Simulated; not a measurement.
# H4OS3Zr: a short trajectory

Aim: follow H4OS3Zr for 30 steps with a Langevin thermostat (1500 K) and see how far bonds stretch and how energy moves between motion and potential.

Method: revPBE/def2-SVP with D4 dispersion; program: unnamed code, Gaussian basis.

### Step 1. The geometry

An earlier PBE0-D4 in a triple-zeta def2 set relaxation fixed the geometry. Zr takes the def2 core potential; no spin-orbit term is included.

SMILES `[OH][Zr]([SH])([SH])[SH]`, 9 atoms, charge 0, spin multiplicity 1.

Atoms are counted from 1 here; the program's logs count them from 0.

Bond lengths: O1–Zr2 1.894 Å, O1–H6 0.954 Å, Zr2–S3 2.438 Å, Zr2–S4 2.435 Å, Zr2–S5 2.445 Å, S3–H7 1.349 Å, S4–H8 1.348 Å, S5–H9 1.348 Å. Angles: Zr2–O1–H6 165.5°, O1–Zr2–S3 114.0°, O1–Zr2–S4 109.0°, O1–Zr2–S5 110.4°, S3–Zr2–S4 106.3°, S3–Zr2–S5 105.8°, S4–Zr2–S5 111.2°, Zr2–S3–H7 90.6°, Zr2–S4–H8 89.8°, Zr2–S5–H9 91.5°.

Coordinates:

```xyz
9
H4OS3Zr
O    -1.2192    0.4425   -1.3996
Zr   -0.1678   -0.0740    0.0886
S    -0.4875    1.3227    2.0612
S    -0.7803   -2.3373    0.7464
S     2.2119    0.0756   -0.4543
H    -1.8289    0.8709   -1.9957
H    -0.1243    2.4180    1.3624
H     0.4237   -2.4859    1.3352
H     1.9723   -0.2324   -1.7443
```

### Step 2. The run

The input, in.yaml:

```yaml
crystal:
  periodic: [false, false, false]
  atoms:
    - {symbol: O, position_ang: [-1.219188, 0.442500, -1.399631]}
    - {symbol: Zr, position_ang: [-0.167767, -0.074031, 0.088619]}
    - {symbol: S, position_ang: [-0.487495, 1.322689, 2.061210]}
    - {symbol: S, position_ang: [-0.780274, -2.337349, 0.746406]}
    - {symbol: S, position_ang: [2.211863, 0.075636, -0.454256]}
    - {symbol: H, position_ang: [-1.828857, 0.870856, -1.995685]}
    - {symbol: H, position_ang: [-0.124311, 2.417976, 1.362421]}
    - {symbol: H, position_ang: [0.423747, -2.485920, 1.335166]}
    - {symbol: H, position_ang: [1.972282, -0.232359, -1.744250]}
basis:
  gaussian: {orbitals: def2-SVP}
hamiltonian: {xc: {name: revPBE}, dispersion: d4}
md: {timestep: 1 fs, n_steps: 30, ensemble: nvt_langevin, temperature: 1500, initial_velocities: maxwell_boltzmann, friction: 0.01, seed: 537}
```

Command:

```bash
> dft run in.yaml --threads 4 --pin off --events-out ev --progress --plain --max-ram 10444MiB
```

Output:

```text
Functional definition: revPBE
  name "revPBE"
  cite "Zhang & Yang, Phys. Rev. Lett. 80, 890 (1998) doi:10.1103/PhysRevLett.80.890"
  cite "Perdew, Burke & Ernzerhof, Phys. Rev. Lett. 77, 3865 (1996) doi:10.1103/PhysRevLett.77.3865"
  parameter kappa = 1.245
  parameter beta = 0.06672455060314922
  exchange = pbe_x(kappa = kappa, mu = beta*pi^2/3)
  correlation = pbe_c(beta = beta)
1268 factors; their error is unknown
mean field evaluation 1: about -35880.3952 eV, gradient 6.1e1 eV
mean field evaluation 2: about -35794.1695 eV, gradient 1.9e2 eV
mean field evaluation 4: about -35885.4698 eV, gradient 2.5e1 eV
mean field evaluation 8: about -35887.3777 eV, gradient 3.0e-1 eV
mean field evaluation 16: about -35887.3166 eV, gradient 6.8e-4 eV
mean field -35887.31658226 eV, -1318.8345591011 hartree, gradient 2.9e-5 eV, S^2 0.000000; 0 other end points of the search recorded, 0 dependent functions left out
the calculation of the forces begins
reference -35887.31669321 eV, -1318.8345631787 hartree; 36, 36 occupied and 83, 83 virtual orbitals, 1268 factors
md step     0: t =     0.00 fs  T =  1333.3 K  F+E_penalty+E_count = -35887.94550741 eV  E_kin = 1.551120 eV  (31 SCF iters)
these checks for a lower state are left out or cut short: starts, cluster_reference, orbital_swaps, neighbouring_geometries, increment
1268 factors; their error is unknown
mean field -35887.28408834 eV, -1318.8333649716 hartree, gradient 1.6e-5 eV, S^2 0.000000; 0 other end points of the search recorded, 0 dependent functions left out
the calculation of the forces begins
reference -35887.28419935 eV, -1318.8333690511 hartree; 36, 36 occupied and 83, 83 virtual orbitals, 1268 factors
md step     1: t =     1.00 fs  T =  1453.5 K  F+E_penalty+E_count = -35887.91258601 eV  E_kin = 1.690880 eV  (29 SCF iters, 11 dispersion substeps)
these checks for a lower state are left out or cut short: starts, cluster_reference, orbital_swaps, neighbouring_geometries, increment
1268 factors; their error is unknown
mean field evaluation 32: about -35887.2231 eV, gradient 4.7e-5 eV
mean field -35887.22309492 eV, -1318.8311235048 hartree, gradient 1.6e-5 eV, S^2 0.000000; 0 other end points of the search recorded, 0 dependent functions left out
the calculation of the forces begins
reference -35887.22320585 eV, -1318.8311275816 hartree; 36, 36 occupied and 83, 83 virtual orbitals, 1268 factors
md step     2: t =     2.00 fs  T =  1390.7 K  F+E_penalty+E_count = -35887.85110267 eV  E_kin = 1.617848 eV  (31 SCF iters, 11 dispersion substeps)
[... from here on, the SCF cycles and remarks between the steps are left out ...]
md step     3: t =     3.00 fs  T =  1348.8 K  F+E_penalty+E_count = -35887.78018190 eV  E_kin = 1.569138 eV  (31 SCF iters, 11 dispersion substeps)
md step     4: t =     4.00 fs  T =  1239.4 K  F+E_penalty+E_count = -35887.71820857 eV  E_kin = 1.441797 eV  (31 SCF iters, 11 dispersion substeps)
md step     5: t =     5.00 fs  T =  1197.6 K  F+E_penalty+E_count = -35887.66824228 eV  E_kin = 1.393255 eV  (31 SCF iters, 11 dispersion substeps)
md step     6: t =     6.00 fs  T =  1175.3 K  F+E_penalty+E_count = -35887.61817794 eV  E_kin = 1.367260 eV  (30 SCF iters, 11 dispersion substeps)
md step     7: t =     7.00 fs  T =  1128.8 K  F+E_penalty+E_count = -35887.57619192 eV  E_kin = 1.313140 eV  (31 SCF iters, 11 dispersion substeps)
md step     8: t =     8.00 fs  T =  1146.6 K  F+E_penalty+E_count = -35887.53944254 eV  E_kin = 1.333837 eV  (31 SCF iters, 11 dispersion substeps)
md step     9: t =     9.00 fs  T =   994.7 K  F+E_penalty+E_count = -35887.47256560 eV  E_kin = 1.157171 eV  (30 SCF iters, 11 dispersion substeps)
md step    10: t =    10.00 fs  T =   943.8 K  F+E_penalty+E_count = -35887.38651015 eV  E_kin = 1.097977 eV  (30 SCF iters, 11 dispersion substeps)
md step    11: t =    11.00 fs  T =   896.7 K  F+E_penalty+E_count = -35887.30566511 eV  E_kin = 1.043128 eV  (31 SCF iters, 11 dispersion substeps)
md step    12: t =    12.00 fs  T =   921.9 K  F+E_penalty+E_count = -35887.24746057 eV  E_kin = 1.072528 eV  (32 SCF iters, 11 dispersion substeps)
md step    13: t =    13.00 fs  T =   926.6 K  F+E_penalty+E_count = -35887.17675753 eV  E_kin = 1.077960 eV  (32 SCF iters, 11 dispersion substeps)
md step    14: t =    14.00 fs  T =   935.2 K  F+E_penalty+E_count = -35887.06633345 eV  E_kin = 1.087935 eV  (32 SCF iters, 11 dispersion substeps)
md step    15: t =    15.00 fs  T =   923.5 K  F+E_penalty+E_count = -35886.98816336 eV  E_kin = 1.074361 eV  (31 SCF iters, 11 dispersion substeps)
md step    16: t =    16.00 fs  T =   855.0 K  F+E_penalty+E_count = -35886.98915162 eV  E_kin = 0.994625 eV  (32 SCF iters, 11 dispersion substeps)
md step    17: t =    17.00 fs  T =   934.6 K  F+E_penalty+E_count = -35886.97308972 eV  E_kin = 1.087218 eV  (32 SCF iters, 11 dispersion substeps)
md step    18: t =    18.00 fs  T =   834.0 K  F+E_penalty+E_count = -35886.90464877 eV  E_kin = 0.970218 eV  (32 SCF iters, 11 dispersion substeps)
md step    19: t =    19.00 fs  T =   887.8 K  F+E_penalty+E_count = -35886.82871591 eV  E_kin = 1.032870 eV  (31 SCF iters, 11 dispersion substeps)
md step    20: t =    20.00 fs  T =   829.5 K  F+E_penalty+E_count = -35886.78638903 eV  E_kin = 0.964942 eV  (31 SCF iters, 11 dispersion substeps)
md step    21: t =    21.00 fs  T =   875.6 K  F+E_penalty+E_count = -35886.77738563 eV  E_kin = 1.018583 eV  (31 SCF iters, 11 dispersion substeps)
md step    22: t =    22.00 fs  T =   857.2 K  F+E_penalty+E_count = -35886.77139179 eV  E_kin = 0.997162 eV  (31 SCF iters, 11 dispersion substeps)
md step    23: t =    23.00 fs  T =   869.6 K  F+E_penalty+E_count = -35886.78742065 eV  E_kin = 1.011655 eV  (31 SCF iters, 11 dispersion substeps)
md step    24: t =    24.00 fs  T =   986.3 K  F+E_penalty+E_count = -35886.86061046 eV  E_kin = 1.147368 eV  (31 SCF iters, 11 dispersion substeps)
md step    25: t =    25.00 fs  T =  1028.8 K  F+E_penalty+E_count = -35886.95284818 eV  E_kin = 1.196835 eV  (31 SCF iters, 11 dispersion substeps)
md step    26: t =    26.00 fs  T =  1043.8 K  F+E_penalty+E_count = -35886.98978406 eV  E_kin = 1.214317 eV  (31 SCF iters, 11 dispersion substeps)
md step    27: t =    27.00 fs  T =  1041.4 K  F+E_penalty+E_count = -35886.95262689 eV  E_kin = 1.211554 eV  (31 SCF iters, 11 dispersion substeps)
md step    28: t =    28.00 fs  T =  1004.5 K  F+E_penalty+E_count = -35886.90297829 eV  E_kin = 1.168592 eV  (31 SCF iters, 11 dispersion substeps)
md step    29: t =    29.00 fs  T =  1055.3 K  F+E_penalty+E_count = -35886.92723098 eV  E_kin = 1.227669 eV  (31 SCF iters, 11 dispersion substeps)
these checks for a lower state are left out or cut short: starts, cluster_reference, orbital_swaps, neighbouring_geometries, increment
1268 factors; their error is unknown
mean field -35886.41977317 eV, -1318.8016019748 hartree, gradient 2.0e-5 eV, S^2 0.000000; 0 other end points of the search recorded, 0 dependent functions left out
the calculation of the forces begins
reference -35886.41987848 eV, -1318.8016058450 hartree; 36, 36 occupied and 83, 83 virtual orbitals, 1268 factors
1268 factors; their error is unknown
mean field evaluation 256: about -35879.3966 eV, gradient 6.0e1 eV
mean field -35886.41977317 eV, -1318.8016019748 hartree, gradient 1.9e-5 eV, S^2 0.000000; 1 other end points of the search recorded, 0 dependent functions left out
the calculation of the forces begins
reference -35886.41987848 eV, -1318.8016058450 hartree; 36, 36 occupied and 83, 83 virtual orbitals, 1268 factors
md step    30: t =    30.00 fs  T =  1104.8 K  F+E_penalty+E_count = -35887.03127342 eV  E_kin = 1.285303 eV  (31 SCF iters, 11 dispersion substeps)
Total energy: -35887.03137873 eV, -1318.8240780649 hartree
Atom 0 at    -1.365769     0.671998    -1.444616 Å, force     1.417351     0.465560    -0.032654 eV/Å
Atom 1 at    -0.205967    -0.002136     0.037624 Å, force    -1.823693    -1.886223    -0.511990 eV/Å
Atom 2 at    -0.662522     1.361603     1.939910 Å, force    -1.246892    -0.189749     0.999328 eV/Å
Atom 3 at    -0.864335    -2.390811     0.737992 Å, force     0.849408    -0.217397    -0.141867 eV/Å
Atom 4 at     2.103838    -0.234111    -0.332191 Å, force     1.594065     0.934097    -0.821958 eV/Å
Atom 5 at    -0.883007     1.324034    -2.031887 Å, force    -0.794839    -0.573628     0.391859 eV/Å
Atom 6 at     0.379198     2.141869     1.762389 Å, force     1.170531     0.860680    -0.168642 eV/Å
Atom 7 at     0.209283    -3.340470     0.899997 Å, force    -0.933696     1.432865    -0.237726 eV/Å
Atom 8 at     2.359518     0.919558    -1.107583 Å, force    -0.232234    -0.826205     0.523649 eV/Å
Dipole moment:     0.590518     0.482518    -0.466533 e Å
```

Run time: 36 s. Hardware: 4 threads of Intel Xeon Platinum 8488C, shared host.

### Step 3. Frames and traces

One row in 2; energies are counted from the first frame:

```
time (fs)  T (K)  potential (meV)  S3–H7 (Å)
      0.0   1333              0.0      1.349
      2.0   1391             94.4      1.302
      4.0   1239            227.3      1.339
      6.0   1175            327.3      1.417
      8.0   1147            406.1      1.462
     10.0    944            559.0      1.451
     12.0    922            698.0      1.369
     14.0    935            879.2      1.276
     16.0    855            956.4      1.302
     18.0    834           1040.9      1.420
     20.0    829           1159.1      1.497
     22.0    857           1174.1      1.495
     24.0    986           1084.9      1.430
     26.0   1044            955.7      1.324
     28.0   1005           1042.5      1.265
     30.0   1105            914.2      1.314
```

Positions (Å) and forces (eV/Å) at 30.0 fs:

```xyz
9

O    -1.366    0.672   -1.445    1.417    0.466   -0.033
Zr   -0.206   -0.002    0.038   -1.824   -1.886   -0.512
S    -0.663    1.362    1.940   -1.247   -0.190    0.999
S    -0.864   -2.391    0.738    0.849   -0.217   -0.142
S     2.104   -0.234   -0.332    1.594    0.934   -0.822
H    -0.883    1.324   -2.032   -0.795   -0.574    0.392
H     0.379    2.142    1.762    1.171    0.861   -0.169
H     0.209   -3.340    0.900   -0.934    1.433   -0.238
H     2.360    0.920   -1.108   -0.232   -0.826    0.524
```

### Step 4. Outcome

| quantity | value |
| --- | --- |
| length | 30 steps of 1.0 fs |
| temperature, first and last frame | 1333, 1105 K |
| temperature, second half | mean 946 K, from 829 to 1105 K |
| swing of the potential | 1174 meV |
| range of S3–H7 | 1.265 to 1.504 Å |

**Reading.** From 1333 K at the start the temperature swings between 829 and 1453 K: with 9 atoms it has no steady value yet; energy flows between kinetic and potential parts, and any thermostat adds or takes heat. The first value differs from the one set because the log counts other degrees of freedom than the draw of velocities did. S3–H7 swings most, by 0.24 Å; no bond breaks. A run of 30 fs gives no averages.
